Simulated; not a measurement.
# ClH₂O₂Sn radical: trial inputs and their diagnosis

3 inputs were typed for ClH₂O₂Sn radical. Each is run as it stands; the log then has to tell whether the result can be used.

Computed with an electronic-structure code, Gaussian basis. Level: the settings change from run to run.

## Step 1: The geometry

The structure was relaxed beforehand with PBE0-D4 in a triple-zeta def2 set. Sn takes a core potential in def2 sets; no spin-orbit term is included.

SMILES `[OH][Sn]([OH])[Cl]`, 6 atoms, charge 0, spin multiplicity 2.

Atoms are counted from 1 here; the program's logs count them from 0.

Bond lengths: O1–Sn2 1.969 Å, O1–H5 0.962 Å, Sn2–O3 1.961 Å, Sn2–Cl4 2.349 Å, O3–H6 0.964 Å. Angles: Sn2–O1–H5 114.3°, O1–Sn2–O3 101.9°, O1–Sn2–Cl4 109.1°, O3–Sn2–Cl4 108.0°, Sn2–O3–H6 110.7°.

## Step 2: Input 1

Input file in.yaml:

```yaml
crystal:
  periodic: [false, false, false]
  atoms:
    - {symbol: O, position_ang: [-0.447404, 1.400510, -0.158266]}
    - {symbol: Sn, position_ang: [0.371806, -0.318189, -0.659686]}
    - {symbol: O, position_ang: [1.256531, -0.847908, 1.007746]}
    - {symbol: Xx, position_ang: [-1.328157, -1.877091, -1.106581]}
    - {symbol: H, position_ang: [-1.182737, 1.666406, -0.718500]}
    - {symbol: H, position_ang: [1.372061, -0.087828, 1.589188]}
basis:
  gaussian: {orbitals: def2-TZVP, nuclear_model: gaussian}
magnetization: {spin_polarized: true, initial_magnetization: 1}
hamiltonian: {xc: {name: LC-wPBE}}
output: {forces: true}
```

Run with:

```bash
dft run in.yaml --threads 4 --pin off --events-out ev --progress --plain --max-ram 10444MiB
```

The program printed:

```text
Error: YAML parse error: error: line 7 column 16: `Xx` is not an element symbol (H … Og, case-exact)
 --> <input>:7:16
  |
5 |     - {symbol: Sn, position_ang: [0.371806, -0.318189, -0.659686]}
6 |     - {symbol: O, position_ang: [1.256531, -0.847908, 1.007746]}
7 |     - {symbol: Xx, position_ang: [-1.328157, -1.877091, -1.106581]}
  |                ^ `Xx` is not an element symbol (H … Og, case-exact)
8 |     - {symbol: H, position_ang: [-1.182737, 1.666406, -0.718500]}
9 |     - {symbol: H, position_ang: [1.372061, -0.087828, 1.589188]}
  |
```

Run time: 0.05 s. Hardware: 4 threads of Intel Xeon Platinum 8259CL at 2.50GHz, shared host.

Diagnosis: The program refused the input. An element symbol is wrong. Fix: correct the symbol.

## Step 3: Input 2

Input file in.yaml:

```yaml
crystal:
  periodic: [false, false, false]
  atoms:
    - {symbol: O, position_ang: [-0.464206, 1.449361, -0.068231]}
    - {symbol: Sn, position_ang: [0.359807, -0.274986, -0.626454]}
    - {symbol: O, position_ang: [1.260857, -0.823920, 1.046016]}
    - {symbol: Cl, position_ang: [-1.314289, -1.866182, -1.050141]}
    - {symbol: H, position_ang: [-1.292706, 1.631297, -0.827879]}
    - {symbol: H, position_ang: [1.286506, -0.049543, 1.556954]}
basis:
  gaussian: {orbitals: def2-TZVP}
magnetization: {spin_polarized: true, initial_magnetization: 1}
hamiltonian: {xc: {name: PBEsol}, dispersion: d4}
kpoints: {mp_grid: {grid: [2, 2, 2]}}
output: {forces: true}
```

Same command.

The program printed:

```text
Error: invalid value for `basis.gaussian`: such a run doesn't read kpoints; remove what it names
```

It took 0.05 s on 4 threads of Intel Xeon Platinum 8259CL at 2.50GHz, shared host.

**Diagnosis.** Refused before any calculation. The input holds a key that doesn't belong there. Its coordinates are also moved off the relaxed structure (shortest distance 0.93 Å, against 0.96 Å), and have to be restored too. 

## Step 4: Input 3

Input file in.yaml:

```yaml
crystal:
  periodic: [false, false, false]
  atoms:
    - {symbol: O, position_ang: [-0.325498, 1.401839, -0.149235]}
    - {symbol: Sn, position_ang: [0.373232, -0.202988, -0.726731]}
    - {symbol: O, position_ang: [1.313779, -0.722118, 0.980557]}
    - {symbol: Cl, position_ang: [-1.431264, -1.884633, -1.051058]}
    - {symbol: H, position_ang: [-1.214477, 1.748608, -0.758651]}
    - {symbol: H, position_ang: [1.173140, -0.037781, 1.561055]}
basis:
  gaussian: {orbitals: ANO-RCC-VTZP}
magnetization: {spin_polarized: true, initial_magnetization: 1}
hamiltonian: {xc: {name: HF}}
correlation: {method: mp2, frozen_orbitals: {O: 0}}
accuracy: high
output: {forces: true}
```

The command is unchanged.

The program printed:

```text
Functional definition: HF
  name "HF"
  cite "Fock, Z. Phys. 61, 126 (1930) doi:10.1007/BF01340294"
  parent pbe
  exchange = exact_x
  correlation = 0
Error: "frozen_orbitals" has no count for Sn
```

It took 0.1 s on 4 threads of Intel Xeon Platinum 8259CL at 2.50GHz, shared host.

What is wrong: The program refused the input. Frozen orbitals are typed for one element alone, and the program wants a count for each. Its coordinates are also moved off the relaxed structure (shortest distance 0.91 Å, against 0.96 Å), and have to be restored too. Fix: leave frozen_orbitals out, or give every element a count that its core really has.

## Step 5: Summary

```csv
input,level,ended,cause,time
1,LC-wPBE/def2-TZVP,refused,an element symbol is wrong,0.05 s
2,PBEsol/def2-TZVP,refused,the input holds a key that doesn't belong there,0.05 s
3,MP2/ANO-RCC-VTZP,refused,"frozen orbitals are typed for one element alone, and the program wants a count for each",0.1 s
```

3 refused. A refusal costs next to no computing time.
